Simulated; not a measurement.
# C₉H₁₈N₂OTi: a spread of methods and bases

Aim: run C₉H₁₈N₂OTi under a spread of inputs, and see what each costs and gives.

Method: the settings change from run to run; program: unnamed code, Gaussian basis.

**1. The geometry**

The structure was relaxed beforehand with PBE0-D4 in a triple-zeta def2 set.

SMILES `C[N](C)[Ti]1234([OH])([N](C)C)[C@H]5[C@@H]1[C@@H]2[C@@H]3[C@H]54`, 31 atoms, charge 0, spin multiplicity 1.

Atoms are counted from 1 here; the program's logs count them from 0.

Bond lengths: C1–N2 1.449 Å, C1–H14 1.092 Å, C1–H15 1.100 Å, C1–H16 1.100 Å, N2–C3 1.436 Å, N2–Ti4 1.906 Å, C3–H17 1.088 Å, C3–H18 1.101 Å, C3–H19 1.101 Å, Ti4–O5 1.853 Å, Ti4–N6 1.916 Å, Ti4–C9 2.363 Å, Ti4–C10 2.362 Å, Ti4–C11 2.407 Å, Ti4–C12 2.414 Å, Ti4–C13 2.387 Å, O5–H20 0.960 Å, N6–C7 1.440 Å and more. Angles: N2–C1–H14 111.3°, N2–C1–H15 110.9°, N2–C1–H16 111.6°, H14–C1–H15 106.9°, H14–C1–H16 108.3°, H15–C1–H16 107.6°, C1–N2–C3 110.3°, C1–N2–Ti4 111.6°, C3–N2–Ti4 137.8°, N2–C3–H17 111.6°, N2–C3–H18 111.6°, N2–C3–H19 110.9°, H17–C3–H18 107.9°, H17–C3–H19 107.7°, H18–C3–H19 106.8°, N2–Ti4–O5 110.5°, N2–Ti4–N6 100.0°, N2–Ti4–C9 121.0° and more.

**2. BLYP/def2-TZVP**

Set apart from the defaults: high accuracy.

Contents of in.yaml:

```yaml
crystal:
  periodic: [false, false, false]
  atoms:
    - {symbol: C, position_ang: [-2.583890, 0.001110, 0.386970]}
    - {symbol: N, position_ang: [-1.347542, -0.683249, 0.706517]}
    - {symbol: C, position_ang: [-1.535520, -1.554124, 1.832690]}
    - {symbol: Ti, position_ang: [0.021182, -0.288834, -0.559208]}
    - {symbol: O, position_ang: [-0.629534, -0.439506, -2.287490]}
    - {symbol: N, position_ang: [0.126379, 1.612658, -0.352744]}
    - {symbol: C, position_ang: [0.778283, 2.405056, -1.362885]}
    - {symbol: C, position_ang: [0.045884, 2.305427, 0.904105]}
    - {symbol: C, position_ang: [2.304122, -0.403767, 0.041578]}
    - {symbol: C, position_ang: [2.186606, -0.902695, -1.273970]}
    - {symbol: C, position_ang: [1.453334, -2.105783, -1.224237]}
    - {symbol: C, position_ang: [1.098779, -2.342029, 0.112950]}
    - {symbol: C, position_ang: [1.624618, -1.288523, 0.898945]}
    - {symbol: H, position_ang: [-2.437847, 0.731156, -0.412374]}
    - {symbol: H, position_ang: [-2.964582, 0.552819, 1.259370]}
    - {symbol: H, position_ang: [-3.367336, -0.703292, 0.072201]}
    - {symbol: H, position_ang: [-0.608358, -2.046946, 2.118204]}
    - {symbol: H, position_ang: [-2.283089, -2.333918, 1.621705]}
    - {symbol: H, position_ang: [-1.899926, -0.993172, 2.706638]}
    - {symbol: H, position_ang: [-1.432309, 0.024878, -2.533957]}
    - {symbol: H, position_ang: [1.815076, 2.662517, -1.088220]}
    - {symbol: H, position_ang: [0.803862, 1.873026, -2.316246]}
    - {symbol: H, position_ang: [0.244994, 3.354260, -1.522294]}
    - {symbol: H, position_ang: [-0.482507, 3.264399, 0.793256]}
    - {symbol: H, position_ang: [-0.487906, 1.703131, 1.640495]}
    - {symbol: H, position_ang: [1.042614, 2.538011, 1.315488]}
    - {symbol: H, position_ang: [2.799218, 0.510262, 0.333582]}
    - {symbol: H, position_ang: [2.555827, -0.425649, -2.170001]}
    - {symbol: H, position_ang: [1.146928, -2.691596, -2.076868]}
    - {symbol: H, position_ang: [0.505477, -3.169832, 0.470370]}
    - {symbol: H, position_ang: [1.507182, -1.165794, 1.965410]}
basis:
  gaussian: {orbitals: def2-TZVP}
hamiltonian: {xc: {name: BLYP}}
accuracy: high
```

Launch:

```
$ dft run in.yaml --threads 10 --pin off --events-out ev --progress --plain --max-ram 110592MiB --backend cuda --devices 0, --max-vram 75GiB
```

The log of the run:

```text
Functional definition: BLYP
  name "BLYP"
  cite "Becke, Phys. Rev. A 38, 3098 (1988) doi:10.1103/PhysRevA.38.3098"
  cite "Lee, Yang & Parr, Phys. Rev. B 37, 785 (1988) doi:10.1103/PhysRevB.37.785"
  parameter beta = 0.0042
  parameter a = 0.04918
  parameter b = 0.132
  parameter c = 0.2533
  parameter d = 0.349
  exchange = b88_x(beta = beta)
  correlation = lyp_c(a = a, b = b, c = c, d = d)
10119 factors; integrals over basis functions are off by at most 1.6e-7 eV
mean field evaluation 1: about -37719.4706 eV, gradient 1.6e2 eV
mean field evaluation 2: about -37213.3172 eV, gradient 5.7e2 eV
mean field evaluation 4: about -37634.5648 eV, gradient 3.2e2 eV
mean field evaluation 8: about -37771.7590 eV, gradient 2.7e-1 eV
mean field -37771.75912816 eV, -1388.0865453420 hartree, gradient 5.2e-8 eV, S^2 0.000000; 0 other end points of the search recorded, 0 dependent functions left out
reference -37771.75922171 eV, -1388.0865487799 hartree; 58, 58 occupied and 467, 467 virtual orbitals, 10119 factors
Total energy: -37771.75922171 eV, -1388.0865487799 hartree
```

Wall time 9.5 s (1 × H100 with 10 threads of AMD EPYC 7R13, shared host); peak host memory 2.6 GiB.

**3. r2SCAN50/aug-cc-pVDZ**

Set apart from the defaults: charge +1, multiplicity 2, D4 dispersion.

Edit in.yaml of step 2 so:

```diff
@@ -35,4 +35,6 @@
 basis:
-  gaussian: {orbitals: def2-TZVP}
-hamiltonian: {xc: {name: BLYP}}
-accuracy: high
+  gaussian: {orbitals: aug-cc-pVDZ}
+total_charge: 1
+magnetization: {spin_polarized: true, initial_magnetization: 1}
+hamiltonian: {xc: {name: r2SCAN50}, dispersion: d4}
+output: {forces: true}
```

Same command.

The log of the run, shortened:

```text
Functional definition: r2SCAN50
  name "r2SCAN50"
  cite "Bursch, Neugebauer, Ehlert & Grimme, J. Chem. Phys. 156, 134105 (2022) doi:10.1063/5.0086040"
  cite "Furness, Kaplan, Ning, Perdew & Sun, J. Phys. Chem. Lett. 11, 8208 (2020) doi:10.1021/acs.jpclett.0c02405"
  cite "Furness, Kaplan, Ning, Perdew & Sun, J. Phys. Chem. Lett. 11, 9248 (2020) doi:10.1021/acs.jpclett.0c03077"
  parent r2scan
[...]
4919 factors; integrals over basis functions are off by at most 6.3e-4 eV
[...]
mean field -37753.07659434 eV, -1387.3999748877 hartree, gradient 1.4e-6 eV, S^2 0.803777; 2 other end points of the search recorded, 0 dependent functions left out
[...]
reference -37753.07662676 eV, -1387.3999760790 hartree; 58, 57 occupied and 439, 440 virtual orbitals, 4919 factors
Total energy: -37753.42526680 eV, -1387.4127883642 hartree
[...]
Atom 21 at     0.803862     1.873026    -2.316246 Å, force    -0.026556     0.004386     0.193440 eV/Å
Atom 22 at     0.244994     3.354260    -1.522294 Å, force     0.087003    -0.237269     0.188255 eV/Å
Atom 23 at    -0.482507     3.264399     0.793256 Å, force     0.179689    -0.239401    -0.141652 eV/Å
Atom 24 at    -0.487906     1.703131     1.640495 Å, force     0.102817     0.043266    -0.174546 eV/Å
Atom 25 at     1.042614     2.538011     1.315488 Å, force    -0.182275    -0.135322    -0.427052 eV/Å
Atom 26 at     2.799218     0.510262     0.333582 Å, force     0.129208    -0.119243     0.020372 eV/Å
Atom 27 at     2.555827    -0.425649    -2.170001 Å, force     0.033602    -0.084753     0.037336 eV/Å
Atom 28 at     1.146928    -2.691596    -2.076868 Å, force     0.040864     0.019798     0.036682 eV/Å
Atom 29 at     0.505477    -3.169832     0.470370 Å, force     0.054614     0.038762    -0.018524 eV/Å
Atom 30 at     1.507182    -1.165794     1.965410 Å, force     0.061679    -0.056210    -0.053010 eV/Å
Dipole moment:    -0.107872     0.985411     0.306174 e Å
```

Run time: 15 s. Hardware: 1 × H100 with 10 threads of AMD EPYC 7R13, shared host.

Largest force 4.612 eV/Å, ⟨S²⟩ 0.804.

**4. RPA/x2c-TZVPPall**

Edit in.yaml of step 3 so:

```diff
@@ -35,6 +35,4 @@
 basis:
-  gaussian: {orbitals: aug-cc-pVDZ}
-total_charge: 1
-magnetization: {spin_polarized: true, initial_magnetization: 1}
-hamiltonian: {xc: {name: r2SCAN50}, dispersion: d4}
-output: {forces: true}
+  gaussian: {orbitals: x2c-TZVPPall}
+hamiltonian: {xc: {name: HF}}
+correlation: {method: rpa}
```

Launched as before.

The log of the run:

```text
Functional definition: HF
  name "HF"
  cite "Fock, Z. Phys. 61, 126 (1930) doi:10.1007/BF01340294"
  parent pbe
  exchange = exact_x
  correlation = 0
4158 factors; integrals over basis functions are off by at most 1.2e-3 eV
mean field evaluation 1: about -37762.5831 eV, gradient 8.0e1 eV
mean field evaluation 2: about -37763.3434 eV, gradient 8.0e1 eV
mean field evaluation 4: about -37777.1690 eV, gradient 1.7e1 eV
mean field evaluation 8: about -37777.8568 eV, gradient 9.7e-1 eV
mean field evaluation 16: about -37777.8613 eV, gradient 5.3e-6 eV
mean field -37777.86128978 eV, -1388.3107956454 hartree, gradient 5.3e-6 eV, S^2 0.000000; 0 other end points of the search recorded, 0 dependent functions left out
17 core orbitals not correlated: weight in the atoms' cores, before any rotation towards them, 1.000 or more for the frozen orbitals, at most 0.000 for the correlated occupied ones
reference -37777.86128978 eV, -1388.3107956454 hartree; 41, 41 occupied and 630, 630 virtual orbitals, 4158 factors
Total energy: -37861.17672133 eV, -1391.3725812817 hartree
Relativity: scalar
```

Wall time 5.5 s (1 × H100 with 10 threads of AMD EPYC 7R13, shared host); peak host memory 5.5 GiB.

**5. PBE0/cc-pVDZ**

Options: atoms shaken by 0.08 Å, D3(BJ) dispersion.

Contents of in.yaml:

```yaml
crystal:
  periodic: [false, false, false]
  atoms:
    - {symbol: C, position_ang: [-2.575142, -0.038790, 0.416281]}
    - {symbol: N, position_ang: [-1.330067, -0.717567, 0.705686]}
    - {symbol: C, position_ang: [-1.528555, -1.581634, 1.850959]}
    - {symbol: Ti, position_ang: [0.089874, -0.238172, -0.464475]}
    - {symbol: O, position_ang: [-0.496035, -0.465232, -2.324219]}
    - {symbol: N, position_ang: [-0.061268, 1.375418, -0.341323]}
    - {symbol: C, position_ang: [0.705698, 2.264800, -1.288158]}
    - {symbol: C, position_ang: [-0.066923, 2.342562, 0.896268]}
    - {symbol: C, position_ang: [2.253027, -0.320369, -0.038417]}
    - {symbol: C, position_ang: [2.159546, -0.881332, -1.153383]}
    - {symbol: C, position_ang: [1.398233, -2.355186, -1.226932]}
    - {symbol: C, position_ang: [1.031814, -2.397000, 0.060077]}
    - {symbol: C, position_ang: [1.563087, -1.173590, 0.902559]}
    - {symbol: H, position_ang: [-2.379664, 0.709783, -0.539232]}
    - {symbol: H, position_ang: [-3.092620, 0.638757, 1.276272]}
    - {symbol: H, position_ang: [-3.535698, -0.604188, 0.121179]}
    - {symbol: H, position_ang: [-0.657691, -2.111686, 2.137657]}
    - {symbol: H, position_ang: [-2.227208, -2.316192, 1.619302]}
    - {symbol: H, position_ang: [-1.789573, -1.063506, 2.893586]}
    - {symbol: H, position_ang: [-1.507825, 0.007184, -2.496380]}
    - {symbol: H, position_ang: [1.733200, 2.539144, -1.210535]}
    - {symbol: H, position_ang: [0.778184, 1.880112, -2.370270]}
    - {symbol: H, position_ang: [0.300450, 3.492083, -1.523280]}
    - {symbol: H, position_ang: [-0.415180, 3.345905, 0.910539]}
    - {symbol: H, position_ang: [-0.557269, 1.607209, 1.509842]}
    - {symbol: H, position_ang: [1.019986, 2.569100, 1.338893]}
    - {symbol: H, position_ang: [2.730735, 0.567783, 0.352950]}
    - {symbol: H, position_ang: [2.543131, -0.402990, -2.249766]}
    - {symbol: H, position_ang: [1.120164, -2.707251, -2.002380]}
    - {symbol: H, position_ang: [0.605395, -3.214362, 0.529408]}
    - {symbol: H, position_ang: [1.443510, -1.305543, 1.899641]}
basis:
  gaussian: {orbitals: cc-pVDZ}
hamiltonian: {xc: {name: PBE0}, dispersion: d3bj}
```

Launched as before.

The log of the run:

```text
Functional definition: PBE0
  name "PBE0"
  cite "Adamo & Barone, J. Chem. Phys. 110, 6158 (1999) doi:10.1063/1.478522"
  cite "Perdew, Burke & Ernzerhof, Phys. Rev. Lett. 77, 3865 (1996) doi:10.1103/PhysRevLett.77.3865"
  parent pbe
  parameter a = 0.25
  parameter kappa = 0.804
  parameter beta = 0.06672455060314922
  exchange = (1 - a)*pbe_x(kappa = kappa, mu = beta*pi^2/3) + a*exact_x
  correlation = pbe_c(beta = beta)
3851 factors; their error is unknown
mean field evaluation 1: about -37722.4222 eV, gradient 9.1e1 eV
mean field evaluation 2: about -37690.9492 eV, gradient 1.5e2 eV
mean field evaluation 4: about -37741.0707 eV, gradient 1.8e1 eV
mean field evaluation 8: about -37741.7438 eV, gradient 1.7e-1 eV
mean field evaluation 16: about -37741.7729 eV, gradient 1.7e-3 eV
mean field -37741.77291303 eV, -1386.9845722613 hartree, gradient 7.3e-5 eV, S^2 0.000000; 0 other end points of the search recorded, 0 dependent functions left out
reference -37741.77298129 eV, -1386.9845747699 hartree; 58, 58 occupied and 243, 243 virtual orbitals, 3851 factors
Total energy: -37742.73526246 eV, -1387.0199379505 hartree
```

It took 1.9 s on 1 × H100 with 10 threads of AMD EPYC 7R13, shared host.

[end of part 1 of 2]
